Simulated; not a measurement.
# SiGeH3 (doublet): correlated methods under varied settings at a displaced geometry (v1)

Aim: run SiGeH3 (doublet) at one geometry under a spread of methods and options, and see what each costs and gives.

Computed with an electronic-structure code, Gaussian basis. Level: the settings change from run to run.

20 further runs of the same task are left out: 5 that didn't finish, 15 set aside as unsound or not needed.

## Step 1: The geometry

The geometry is a PBE0/def2-TZVP stationary point (not a proven minimum) with its atoms shifted at random (size 0.040 Å). No spin-orbit coupling is included. The filled d shell of Ge may be among the frozen orbitals whatever the setting's name suggests; the logs give the count.

5 atoms, charge 0, spin multiplicity 2.

Atoms are counted from 1 here; the program's logs count them from 0.

Bond lengths: Si1–Ge2 2.335 Å, Si1–H3 1.490 Å, Ge2–H4 1.570 Å, Ge2–H5 1.600 Å. Angles: Ge2–Si1–H3 87.3°, Si1–Ge2–H4 127.7°, Si1–Ge2–H5 124.9°, H4–Ge2–H5 103.5°.

## Step 2: HF/STO-3G

in.yaml reads:

```yaml
crystal:
  periodic: [false, false, false]
  atoms:
    - {symbol: Si, position_ang: [-0.027518, 0.102205, 1.695640]}
    - {symbol: Ge, position_ang: [0.013652, -0.020597, -0.635440]}
    - {symbol: H, position_ang: [0.282856, -1.354743, 1.707860]}
    - {symbol: H, position_ang: [-0.380677, -1.242103, -1.540293]}
    - {symbol: H, position_ang: [-0.119304, 1.233374, -1.620548]}
basis:
  gaussian: {orbitals: STO-3G}
magnetization: {spin_polarized: true, initial_magnetization: 1}
hamiltonian: {xc: hf, pseudopotentials: {relativity: scalar}}
output: {forces: true, orbitals: {seedname: orbitals}}
```

Command:

```console
$ dft run in.yaml --threads 1 --pin off --events-out ev --progress --plain --max-ram 2393MiB
```

Log:

```text
Functional definition: HF
  name "HF"
  cite "Fock, Z. Phys. 61, 126 (1930) doi:10.1007/BF01340294"
  parent pbe
  exchange = exact_x
  correlation = 0
313 factors; integrals over basis functions are off by at most 1.4e-5 eV
mean field evaluation 1: about -64116.3456 eV, gradient 5.5e0 eV
mean field evaluation 2: about -64116.3580 eV, gradient 5.5e0 eV
mean field evaluation 4: about -64116.9293 eV, gradient 1.3e0 eV
mean field evaluation 8: about -64117.0414 eV, gradient 2.2e-1 eV
mean field evaluation 16: about -64116.2093 eV, gradient 3.8e0 eV
mean field evaluation 32: about -64116.8408 eV, gradient 5.7e-1 eV
mean field -64117.05142924 eV, -2356.2581799261 hartree, gradient 3.3e-5 eV, S^2 0.911901; 0 other end points of the search recorded, 0 dependent functions left out
the calculation of the forces begins
reference -64117.05142924 eV, -2356.2581799261 hartree; 25, 24 occupied and 5, 6 virtual orbitals, 313 factors
Total energy: -64117.05142924 eV, -2356.2581799261 hartree
Relativity: scalar
Atom 0 at    -0.027518     0.102205     1.695640 Å, force     0.102889    -1.182934    -1.165049 eV/Å
Atom 1 at     0.013652    -0.020597    -0.635440 Å, force    -0.491944     0.648848    -3.111478 eV/Å
Atom 2 at     0.282856    -1.354743     1.707860 Å, force    -0.210646     0.810901     0.463368 eV/Å
Atom 3 at    -0.380677    -1.242103    -1.540293 Å, force     0.507138     1.964777     1.796534 eV/Å
Atom 4 at    -0.119304     1.233374    -1.620548 Å, force     0.092564    -2.241592     2.016624 eV/Å
Dipole moment:    -0.003670     0.018911     0.282133 e Å
```

Run time: 0.58 s. Hardware: 1 thread of Arm Neoverse V1, shared host.

From the report: ⟨S²⟩ of the determinant 0.912 (pure doublet: 0.75).

## Step 3: BCCD(T) on UHF/cc-pVDZ

Changes to in.yaml since step 2:

```diff
@@ -9,5 +9,5 @@
 basis:
-  gaussian: {orbitals: STO-3G}
+  gaussian: {orbitals: cc-pVDZ}
 magnetization: {spin_polarized: true, initial_magnetization: 1}
-hamiltonian: {xc: hf, pseudopotentials: {relativity: scalar}}
-output: {forces: true, orbitals: {seedname: orbitals}}
+correlation: {method: bccd_t, electrons: outside_noble_gas}
+scf: {lower_state_search: light}
```

The command is unchanged.

Log:

```text
Functional definition: HF
  name "HF"
  cite "Fock, Z. Phys. 61, 126 (1930) doi:10.1007/BF01340294"
  parent pbe
  exchange = exact_x
  correlation = 0
641 factors; integrals over basis functions are off by at most 1.3e-3 eV
mean field evaluation 1: about -64379.4227 eV, gradient 7.1e0 eV
mean field evaluation 2: about -64379.4365 eV, gradient 7.1e0 eV
mean field evaluation 4: about -64380.1748 eV, gradient 1.1e0 eV
mean field evaluation 8: about -64380.2682 eV, gradient 3.8e-1 eV
mean field evaluation 16: about -64380.2956 eV, gradient 1.8e-5 eV
mean field evaluation 32: about -64378.7561 eV, gradient 5.9e0 eV
mean field evaluation 64: about -64378.0865 eV, gradient 9.1e-1 eV
mean field evaluation 96: about -64377.0968 eV, gradient 1.5e0 eV
mean field -64380.29564932 eV, -2365.9322265807 hartree, gradient 2.6e-6 eV, S^2 0.965407; 4 other end points of the search recorded, 0 dependent functions left out
determinant -64380.29564932 eV, -2365.9322265807 hartree, with singles and doubles -64385.91048736 eV, -2366.1385680729 hartree
determinant -64378.84596959 eV, -2365.8789518332 hartree, with singles and doubles -64384.48137989 eV, -2366.0860493420 hartree
determinant -64378.21630598 eV, -2365.8558121225 hartree, with singles and doubles -64383.56747753 eV, -2366.0524640498 hartree
19 core orbitals not correlated: weight in the atoms' cores, before any rotation towards them, 0.999 or more for the frozen orbitals, at most 0.000 for the correlated occupied ones
reference -64380.29564932 eV, -2365.9322265807 hartree; 6, 5 occupied and 35, 36 virtual orbitals, 641 factors
second order -4.38191187 eV of doubles, -0.00000000 eV of singles
cycle   1  -5.62431628 eV  change   -9.5e-3 eV  update   1.9e-2
cycle   2  -5.61574936 eV  change    8.6e-3 eV  update   8.8e-3
cycle   3  -5.60965101 eV  change    6.1e-3 eV  update   6.2e-3
cycle   4  -5.60990055 eV  change   -2.5e-4 eV  update   3.8e-3
cycle   5  -5.61109467 eV  change   -1.2e-3 eV  update   1.9e-3
cycle   6  -5.61123640 eV  change   -1.4e-4 eV  update   9.1e-4
cycle   7  -5.61146649 eV  change   -2.3e-4 eV  update   5.2e-4
cycle   8  -5.61155357 eV  change   -8.7e-5 eV  update   3.6e-4
cycle   9  -5.61158586 eV  change   -3.2e-5 eV  update   2.5e-4
cycle  10  -5.61161190 eV  change   -2.6e-5 eV  update   1.5e-4
cycle  11  -5.61162613 eV  change   -1.4e-5 eV  update   8.2e-5
cycle  12  -5.61163242 eV  change   -6.3e-6 eV  update   4.4e-5
cycle  13  -5.61162909 eV  change    3.3e-6 eV  update   2.2e-5
cycle  14  -5.61162901 eV  change    7.9e-8 eV  update   1.1e-5
perturbative correction -0.20078118 eV, -0.0073785724 hartree
Total energy: -64386.10805951 eV, -2366.1458287154 hartree
```

It took 8 s on 1 thread of Arm Neoverse V1, shared host.

From the report: ⟨S²⟩ of the determinant 0.965 (pure doublet: 0.75); correlation -5.8124 eV; largest double amplitude 0.06.

## Step 4: MP2 on UHF/def2-SVP

Changes to in.yaml since step 3:

```diff
@@ -9,5 +9,6 @@
 basis:
-  gaussian: {orbitals: cc-pVDZ}
+  gaussian: {orbitals: def2-SVP}
 magnetization: {spin_polarized: true, initial_magnetization: 1}
-correlation: {method: bccd_t, electrons: outside_noble_gas}
-scf: {lower_state_search: light}
+correlation: {method: mp2, electrons: outside_noble_gas}
+scf: {lower_state_search: off}
+output: {forces: true}
```

The command is unchanged.

Log:

```text
Functional definition: HF
  name "HF"
  cite "Fock, Z. Phys. 61, 126 (1930) doi:10.1007/BF01340294"
  parent pbe
  exchange = exact_x
  correlation = 0
these checks for a lower state are left out or cut short: starts, cluster_reference, orbital_swaps, neighbouring_geometries, increment
637 factors; integrals over basis functions are off by at most 1.2e-3 eV
mean field evaluation 1: about -64370.5837 eV, gradient 7.4e0 eV
mean field evaluation 2: about -64370.5840 eV, gradient 7.4e0 eV
mean field evaluation 4: about -64371.3071 eV, gradient 1.7e0 eV
mean field evaluation 8: about -64371.4278 eV, gradient 2.7e-1 eV
mean field evaluation 16: about -64371.4409 eV, gradient 3.0e-6 eV
mean field -64371.44087279 eV, -2365.6068195454 hartree, gradient 3.0e-6 eV, S^2 0.966508; 0 other end points of the search recorded, 0 dependent functions left out
19 core orbitals not correlated: weight in the atoms' cores, before any rotation towards them, 1.000 or more for the frozen orbitals, at most 0.000 for the correlated occupied ones
reference -64371.44087279 eV, -2365.6068195454 hartree; 6, 5 occupied and 40, 41 virtual orbitals, 637 factors
second order -4.37825921 eV of doubles, -0.00000000 eV of singles
the calculation of the forces begins
Total energy: -64375.81913200 eV, -2365.7677176036 hartree
Atom 0 at    -0.027518     0.102205     1.695640 Å, force     0.041454     0.469637    -0.071450 eV/Å
Atom 1 at     0.013652    -0.020597    -0.635440 Å, force    -0.468038     0.437613    -0.868779 eV/Å
Atom 2 at     0.282856    -1.354743     1.707860 Å, force     0.038180    -0.517005     0.057157 eV/Å
Atom 3 at    -0.380677    -1.242103    -1.540293 Å, force     0.246591     0.239509     0.297074 eV/Å
Atom 4 at    -0.119304     1.233374    -1.620548 Å, force     0.141813    -0.629753     0.585998 eV/Å
Dipole moment:     0.043988    -0.094462    -0.188381 e Å
Checks for a lower state left out: starts, cluster_reference, orbital_swaps, neighbouring_geometries, increment
```

Wall time 2.6 s (1 thread of Arm Neoverse V1, shared host).

From the report: ⟨S²⟩ of the determinant 0.967 (pure doublet: 0.75).

## Step 5: CASSCF(5,7)/STO-3G

Changes to in.yaml since step 4:

```diff
@@ -9,6 +9,5 @@
 basis:
-  gaussian: {orbitals: def2-SVP}
-magnetization: {spin_polarized: true, initial_magnetization: 1}
-correlation: {method: mp2, electrons: outside_noble_gas}
-scf: {lower_state_search: off}
+  gaussian: {orbitals: STO-3G}
+magnetization: {spin_polarized: false, initial_magnetization: 1}
+correlation: {active_space: {window: {electrons: 5, orbitals: 7}}}
 output: {forces: true}
```

Same command.

Log:

```text
Functional definition: HF
  name "HF"
  cite "Fock, Z. Phys. 61, 126 (1930) doi:10.1007/BF01340294"
  parent pbe
  exchange = exact_x
  correlation = 0
313 factors; integrals over basis functions are off by at most 1.3e-5 eV
mean field evaluation 1: about -63646.4313 eV, gradient 7.3e0 eV
mean field evaluation 2: about -63646.4435 eV, gradient 7.3e0 eV
mean field evaluation 4: about -63646.9473 eV, gradient 1.2e0 eV
mean field evaluation 8: about -63646.9868 eV, gradient 4.6e-3 eV
mean field evaluation 16: about -63646.9861 eV, gradient 1.8e-1 eV
mean field -63646.98675583 eV, -2338.9836217998 hartree, gradient 3.8e-6 eV, S^2 0.750000; 1 other end points of the search recorded, 0 dependent functions left out
reference -63646.98675583 eV, -2338.9836217998 hartree; 25, 24 occupied and 5, 6 virtual orbitals, 313 factors
state -63648.08152542 eV, -2339.0238538398 hartree
the calculation of the forces begins
Total energy: -63648.08152542 eV, -2339.0238538398 hartree
Atom 0 at    -0.027518     0.102205     1.695640 Å, force    -0.099480    -0.224201    -1.086031 eV/Å
Atom 1 at     0.013652    -0.020597    -0.635440 Å, force    -0.430194     0.531929    -2.856274 eV/Å
Atom 2 at     0.282856    -1.354743     1.707860 Å, force    -0.023552    -0.017358     0.305341 eV/Å
Atom 3 at    -0.380677    -1.242103    -1.540293 Å, force     0.475886     1.944649     1.672854 eV/Å
Atom 4 at    -0.119304     1.233374    -1.620548 Å, force     0.077340    -2.235018     1.964109 eV/Å
Dipole moment:    -0.000855     0.016663     0.234806 e Å
```

It took 2.8 s on 1 thread of Arm Neoverse V1, shared host.

From the report: 735 determinants; active occupations 1.97, 1.91, 0.99, 0.07, 0.03, 0.01, 0.00.

(Part 1 of 2 ends here.)
